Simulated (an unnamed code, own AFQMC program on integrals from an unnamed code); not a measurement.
# TiN+ (singlet): AFQMC on the coupled-cluster ladder, def2-SVP, part 2 of 3


## (12) CCSD(T) on RHF

in.yaml reads:

```yaml
crystal:
  periodic: [false, false, false]
  atoms:
    - {symbol: Ti, position_ang: [0.000000, 0.000000, 0.000000]}
    - {symbol: N, position_ang: [0.000000, 0.000000, 1.542510]}
basis:
  gaussian: {orbitals: "def2-QZVPP.json"}
total_charge: 1
magnetization: {spin_polarized: false}
correlation: {method: ccsd_t, electrons: outside_noble_gas}
```

Launch:

```bash
dft run in.yaml --threads 1 --pin off --events-out ev --progress --plain --max-ram 24576MiB --backend cuda --devices 0, --max-vram 18GiB
```

Output (excerpt; [...] marks lines left out):

```text
Functional definition: HF
  name "HF"
  cite "Fock, Z. Phys. 61, 126 (1930) doi:10.1007/BF01340294"
  parent pbe
[...]
986 factors; integrals over basis functions are off by at most 9.7e-4 eV
[...]
mean field -24559.26787291 eV, -902.5364474599 hartree, gradient 2.3e-6 eV, S^2 0.000000; 2 other end points of the search recorded, 0 dependent functions left out; unrestricted orbitals would lower it
[...]
reference -24559.26787291 eV, -902.5364474599 hartree; 4, 4 occupied and 136, 136 virtual orbitals, 986 factors
second order -11.09852234 eV of doubles, -0.00000000 eV of singles
cycle   1  -8.22079794 eV  change     2.9e0 eV  update   2.5e-1
[...]
cycle  13  -9.59669328 eV  change   -1.5e-6 eV  update   2.6e-6
perturbative correction -0.85878687 eV, -0.0315598352 hartree
Total energy: -24569.72335306 eV, -902.9206792685 hartree
```

It took 13 s on 1 × NVIDIA H100 80GB HBM3 with 1 thread of AMD EPYC 7R13 (Zen 3), shared host; peak host memory 1.6 GiB.

From the report: correlation -10.4555 eV; T1 0.050; largest double amplitude 0.05.

## (13) PBE (unrestricted)

in.yaml reads:

```yaml
crystal:
  periodic: [false, false, false]
  atoms:
    - {symbol: Ti, position_ang: [0.000000, 0.000000, 0.000000]}
    - {symbol: N, position_ang: [0.000000, 0.000000, 1.542510]}
basis:
  gaussian: {orbitals: def2-TZVP}
total_charge: 1
magnetization: {spin_polarized: true, initial_magnetization: 0}
hamiltonian: {xc: {name: PBE}}
output: {orbitals: {seedname: orbitals}}
```

Launch:

```bash
dft run in.yaml --threads 1 --pin off --events-out ev --progress --plain --max-ram 8192MiB --backend cpu
```

Output (excerpt; [...] marks lines left out):

```text
Functional definition: PBE
  name "PBE"
  cite "Perdew, Burke & Ernzerhof, Phys. Rev. Lett. 77, 3865 (1996) doi:10.1103/PhysRevLett.77.3865"
  parent pbe
[...]
568 factors; their error is unknown
[...]
mean field -24588.75443534 eV, -903.6200586423 hartree, gradient 1.4e-5 eV, S^2 0.000000; 5 other end points of the search recorded, 0 dependent functions left out
reference -24588.75447404 eV, -903.6200600645 hartree; 14, 14 occupied and 62, 62 virtual orbitals, 568 factors
Total energy: -24588.75447404 eV, -903.6200600645 hartree
```

Run time: 4.5 s. Hardware: 1 thread of AMD EPYC 7R13 (Zen 3), shared host; peak memory 1.6 GiB.

From the report: ⟨S²⟩ of the determinant 0.000 (pure singlet: 0.00).

## (14) r2SCAN (unrestricted)

Changes to in.yaml since step 13:

```diff
@@ -9,3 +9,2 @@
 magnetization: {spin_polarized: true, initial_magnetization: 0}
-hamiltonian: {xc: {name: PBE}}
-output: {orbitals: {seedname: orbitals}}
+hamiltonian: {xc: {name: r2SCAN}}
```

Launched as before.

Output (excerpt; [...] marks lines left out):

```text
Functional definition: r2SCAN
  name "r2SCAN"
  cite "Furness, Kaplan, Ning, Perdew & Sun, J. Phys. Chem. Lett. 11, 8208 (2020) doi:10.1021/acs.jpclett.0c02405"
  cite "Furness, Kaplan, Ning, Perdew & Sun, J. Phys. Chem. Lett. 11, 9248 (2020) doi:10.1021/acs.jpclett.0c03077"
  parent r2scan
[...]
568 factors; their error is unknown
[...]
mean field -24594.42699766 eV, -903.8285214627 hartree, gradient 5.6e-5 eV, S^2 0.000000; 1 other end points of the search recorded, 0 dependent functions left out
reference -24594.42700975 eV, -903.8285219068 hartree; 14, 14 occupied and 62, 62 virtual orbitals, 568 factors
Total energy: -24594.42700975 eV, -903.8285219068 hartree
```

Wall time 3.7 s (1 thread of AMD EPYC 7R13 (Zen 3), shared host); peak memory 1.6 GiB.

From the report: ⟨S²⟩ of the determinant 0.000 (pure singlet: 0.00).

## (15) PBE0 (unrestricted)

Changes to in.yaml since step 14:

```diff
@@ -9,2 +9,3 @@
 magnetization: {spin_polarized: true, initial_magnetization: 0}
-hamiltonian: {xc: {name: r2SCAN}}
+hamiltonian: {xc: {name: PBE0}}
+output: {orbitals: {seedname: orbitals}}
```

The command is unchanged.

Output (excerpt; [...] marks lines left out):

```text
Functional definition: PBE0
  name "PBE0"
  cite "Adamo & Barone, J. Chem. Phys. 110, 6158 (1999) doi:10.1063/1.478522"
  cite "Perdew, Burke & Ernzerhof, Phys. Rev. Lett. 77, 3865 (1996) doi:10.1103/PhysRevLett.77.3865"
  parent pbe
[...]
621 factors; their error is unknown
[...]
mean field -24588.70953662 eV, -903.6184086448 hartree, gradient 2.5e-5 eV, S^2 0.000000; 1 other end points of the search recorded, 0 dependent functions left out
reference -24588.70956323 eV, -903.6184096227 hartree; 14, 14 occupied and 62, 62 virtual orbitals, 621 factors
Total energy: -24588.70956323 eV, -903.6184096227 hartree
```

It took 2 s on 1 thread of AMD EPYC 7R13 (Zen 3), shared host; peak memory 1.6 GiB.

From the report: ⟨S²⟩ of the determinant 0.000 (pure singlet: 0.00).

## (16) B3LYP (unrestricted)

Changes to in.yaml since step 15:

```diff
@@ -9,3 +9,2 @@
 magnetization: {spin_polarized: true, initial_magnetization: 0}
-hamiltonian: {xc: {name: PBE0}}
-output: {orbitals: {seedname: orbitals}}
+hamiltonian: {xc: {name: B3LYP}}
```

Same command.

Output (excerpt; [...] marks lines left out):

```text
Functional definition: B3LYP
  name "B3LYP"
  cite "Stephens, Devlin, Chabalowski & Frisch, J. Phys. Chem. 98, 11623 (1994) doi:10.1021/j100096a001"
  cite "Becke, Phys. Rev. A 38, 3098 (1988) doi:10.1103/PhysRevA.38.3098"
  cite "Lee, Yang & Parr, Phys. Rev. B 37, 785 (1988) doi:10.1103/PhysRevB.37.785"
  cite "Vosko, Wilk & Nusair, Can. J. Phys. 58, 1200 (1980) doi:10.1139/p80-159"
[...]
618 factors; their error is unknown
[...]
mean field -24596.32344309 eV, -903.8982145467 hartree, gradient 6.0e-6 eV, S^2 0.000000; 1 other end points of the search recorded, 0 dependent functions left out
reference -24596.32362894 eV, -903.8982213764 hartree; 14, 14 occupied and 62, 62 virtual orbitals, 618 factors
Total energy: -24596.32362894 eV, -903.8982213764 hartree
```

Run time: 2.5 s. Hardware: 1 thread of AMD EPYC 7R13 (Zen 3), shared host; peak memory 1.6 GiB.

From the report: ⟨S²⟩ of the determinant 0.000 (pure singlet: 0.00).

## (17) wB97M-V (unrestricted)

Changes to in.yaml since step 16:

```diff
@@ -9,2 +9,3 @@
 magnetization: {spin_polarized: true, initial_magnetization: 0}
-hamiltonian: {xc: {name: B3LYP}}
+hamiltonian: {xc: {name: wB97M-V}}
+output: {orbitals: {seedname: orbitals}}
```

Launched as before.

Output (excerpt; [...] marks lines left out):

```text
Functional definition: wB97M-V
  name "wB97M-V"
  cite "Mardirossian & Head-Gordon, J. Chem. Phys. 144, 214110 (2016) doi:10.1063/1.4952647"
  cite "Becke, J. Chem. Phys. 107, 8554 (1997) doi:10.1063/1.475007"
  cite "Vydrov & Van Voorhis, J. Chem. Phys. 133, 244103 (2010) doi:10.1063/1.3521275"
  # Of w^i u^j: cxij and so on, Table III.
[...]
  gx(w, u) = 1 - cx + cx01*u + cx10*w
[...]
      + integral(e_c_pw_mod_opposite_spin*gos(b97_w_opposite, b97_u_opposite)) + vv10(b, c)
606 factors; their error is unknown
121 factors; integrals over basis functions are off by at most 2.9e-4 eV
[...]
mean field -24593.98520277 eV, -903.8122857998 hartree, gradient 2.7e-5 eV, S^2 0.000000; 0 other end points of the search recorded, 0 dependent functions left out
reference -24593.98525242 eV, -903.8122876244 hartree; 14, 14 occupied and 62, 62 virtual orbitals, 606 factors
Total energy: -24593.98525242 eV, -903.8122876244 hartree
```

Run time: 6.5 s. Hardware: 1 thread of AMD EPYC 7R13 (Zen 3), shared host; peak memory 1.6 GiB.

From the report: ⟨S²⟩ of the determinant 0.000 (pure singlet: 0.00).

## (18) B2PLYP (unrestricted)

Changes to in.yaml since step 17:

```diff
@@ -9,3 +9,3 @@
 magnetization: {spin_polarized: true, initial_magnetization: 0}
-hamiltonian: {xc: {name: wB97M-V}}
-output: {orbitals: {seedname: orbitals}}
+hamiltonian: {xc: {name: B2PLYP}}
+correlation: {electrons: outside_noble_gas}
```

Launched as before.

Output (excerpt; [...] marks lines left out):

```text
Functional definition: B2PLYP
  name "B2PLYP"
  cite "Grimme, J. Chem. Phys. 124, 034108 (2006) doi:10.1063/1.2148954"
  cite "Becke, Phys. Rev. A 38, 3098 (1988) doi:10.1103/PhysRevA.38.3098"
  cite "Lee, Yang & Parr, Phys. Rev. B 37, 785 (1988) doi:10.1103/PhysRevB.37.785"
[...]
601 factors; integrals over basis functions are off by at most 9.9e-4 eV
[...]
mean field -24584.80603883 eV, -903.4749577469 hartree, gradient 2.1e-6 eV, S^2 0.000000; 6 other end points of the search recorded, 0 dependent functions left out
10 core orbitals not correlated: weight in the atoms' cores, before any rotation towards them, 0.985 or more for the frozen orbitals, at most 0.011 for the correlated occupied ones
reference -24584.80615568 eV, -903.4749620412 hartree; 4, 4 occupied and 62, 62 virtual orbitals, 601 factors
second order -15.03535804 eV of doubles, -0.00000000 eV of singles
Total energy: -24588.86570235 eV, -903.6241476297 hartree
```

Wall time 8 s (1 thread of AMD EPYC 7R13 (Zen 3), shared host); peak memory 1.6 GiB.

From the report: ⟨S²⟩ of the determinant 0.000 (pure singlet: 0.00).

## (19) Phaseless AFQMC, CISD trial on RHF

It reads the integrals that the CCSD(T) run on this determinant wrote.

Launch:

```bash
afqmc ham --method phaseless --trial cisd --walkers 4000 --populations 20 --least-time 60 --time-step 0.005 --steps-per-block 50 --equilibration-blocks 40 --max-blocks 4000 --target-error 0.00017 --factor-cut 1e-05 --seed 6804 --release-times 0.24,0.6,1.2,2,3,4.2 --release-step 0.04 --release-every 3 --taylor-order 6
```

Output:

```text
orbitals 35  electrons 4 4  factors 304 of 494
reference energy -902.34076682 Eh
CCSD correlation -0.30279618 Eh in 13 cycles, weight of the determinant in the CISD state 0.8400
energy of the start -902.643567 Eh
 block  time / (1/Eh)  mean weight  energy / Eh
     1     0.250  1.0000  -902.642335
     2     0.500  1.0000  -902.648367
     3     0.750  1.0002  -902.653444
     4     1.000  1.0000  -902.656540
     5     1.250  0.9997  -902.662082
     6     1.500  0.9999  -902.663774
     7     1.750  0.9998  -902.662345
     8     2.000  1.0000  -902.665766
     9     2.250  1.0004  -902.666591
    10     2.500  0.9997  -902.668280
    12     3.000  0.9998  -902.670210
    23     5.750  0.9998  -902.673970
    34     8.500  1.0007  -902.672013
    45    11.250  0.9998  -902.667963
    56    14.000  0.9998  -902.672054
    67    16.750  1.0001  -902.671152
    78    19.500  1.0001  -902.674278
    89    22.250  0.9999  -902.668156
   100    25.000  1.0004  -902.668239
   111    27.750  1.0002  -902.667875
   122    30.500  1.0002  -902.666952
   133    33.250  0.9999  -902.664535
   144    36.000  0.9998  -902.662724
   155    38.750  1.0000  -902.672121
   166    41.500  0.9998  -902.665817
   177    44.250  1.0001  -902.671676
   188    47.000  1.0002  -902.664818
   199    49.750  1.0001  -902.666474
   210    52.500  0.9998  -902.665410
   221    55.250  1.0001  -902.668973
   232    58.000  0.9999  -902.669872
   243    60.750  1.0002  -902.679095
   254    63.500  0.9997  -902.667131
   265    66.250  1.0000  -902.669618
   276    69.000  1.0001  -902.671170
   287    71.750  0.9999  -902.665462
   298    74.500  0.9999  -902.671006
   309    77.250  0.9998  -902.664376
   320    80.000  1.0002  -902.667486
   331    82.750  1.0003  -902.669560
   342    85.500  0.9999  -902.669476
   353    88.250  0.9998  -902.671036
   364    91.000  1.0002  -902.668525
   375    93.750  0.9994  -902.669431
   386    96.500  1.0001  -902.667864
   397    99.250  1.0000  -902.661281
   408   102.000  1.0000  -902.669369
   419   104.750  0.9994  -902.665537
   430   107.500  0.9995  -902.669777
   441   110.250  1.0000  -902.666224
   452   113.000  0.9996  -902.664016
   463   115.750  0.9999  -902.668971
error from the spread of 20 populations
released: time / (1/Eh)  energy / Eh  error  mean overlap
  0.24  -902.669207  0.000183  1.0000
  0.60  -902.670005  0.000141  0.9979
  1.20  -902.670871  0.000152  0.9947
  2.00  -902.671166  0.000254  0.9912
  3.00  -902.671481  0.000410  0.9884
  4.20  -902.671785  0.000637  0.9897
energy -902.668439 +/- 0.000214 Eh
```

Energy -24562.8595 ± 0.0058 eV. Caveats: constraint bias not in the error; large difference.

## (20) Free-projection AFQMC, CISD trial on RHF (settings varied)

It reads the integrals that the CCSD(T) run on this determinant wrote.

Launch:

```bash
afqmc ham --method free --trial cisd --walkers 50 --time-step 0.01 --max-blocks 60 --target-error 0.00068 --factor-cut 1e-05 --seed 6684 --times 0.0,0.4,0.8,1.6,2.4 --taylor-order 8
```

Output:

```text
orbitals 35  electrons 4 4  factors 304 of 494
reference energy -902.34076682 Eh
CCSD correlation -0.30279618 Eh in 13 cycles, weight of the determinant in the CISD state 0.8400
repeat  energy at the last time / Eh  error
    10  -902.674216  0.005050
    20  -902.669382  0.003901
    30  -902.668693  0.003446
    40  -902.669134  0.002917
    50  -902.669647  0.002475
    60  -902.669151  0.002129
time / (1/Eh)  energy / Eh  error  mean overlap
  0.00  -902.649916  0.002857  1.2039
  0.40  -902.663977  0.002209  1.2051
  0.80  -902.667170  0.001906  1.2106
  1.60  -902.665553  0.001753  1.2328
  2.40  -902.669151  0.002129  1.2255
energy -902.669151 +/- 0.002129 Eh
```

Hardware: 1 × NVIDIA H100 80GB HBM3 with 2 threads of AMD EPYC 7R13 (Zen 3), shared host.

Energy -24562.8789 ± 0.0579 eV. The run doesn't count as converged. Caveats: remainder of the start not in the error; error above the target; large difference.

## (21) UHF

in.yaml reads:

```yaml
crystal:
  periodic: [false, false, false]
  atoms:
    - {symbol: Ti, position_ang: [0.000000, 0.000000, 0.000000]}
    - {symbol: N, position_ang: [0.000000, 0.000000, 1.542510]}
basis:
  gaussian: {orbitals: def2-SVP}
total_charge: 1
magnetization: {spin_polarized: true, initial_magnetization: 0}
hamiltonian: {xc: hf}
output: {orbitals: {seedname: orbitals}}
```

Launch:

```bash
dft run in.yaml --threads 1 --pin off --events-out ev --progress --plain --max-ram 24576MiB --backend cuda --devices 0, --max-vram 18GiB
```

Output (excerpt; [...] marks lines left out):

```text
Functional definition: HF
  name "HF"
  cite "Fock, Z. Phys. 61, 126 (1930) doi:10.1007/BF01340294"
  parent pbe
[...]
494 factors; integrals over basis functions are off by at most 9.6e-4 eV
[...]
mean field -24554.44013987 eV, -902.3590315428 hartree, gradient 6.5e-6 eV, S^2 1.134887; 17 other end points of the search recorded, 0 dependent functions left out
reference -24554.44013987 eV, -902.3590315428 hartree; 14, 14 occupied and 31, 31 virtual orbitals, 494 factors
Total energy: -24554.44013987 eV, -902.3590315428 hartree
```

Wall time 26 s (1 × NVIDIA H100 80GB HBM3 with 1 thread of AMD EPYC 7R13 (Zen 3), shared host); peak host memory 1.6 GiB.

From the report: ⟨S²⟩ of the determinant 1.135 (pure singlet: 0.00). The determinant is far from a pure spin state, so its energy mixes those of several spin states (harmless only where they are near-degenerate, as at dissociation).

(Continued in part 3 of 3.)
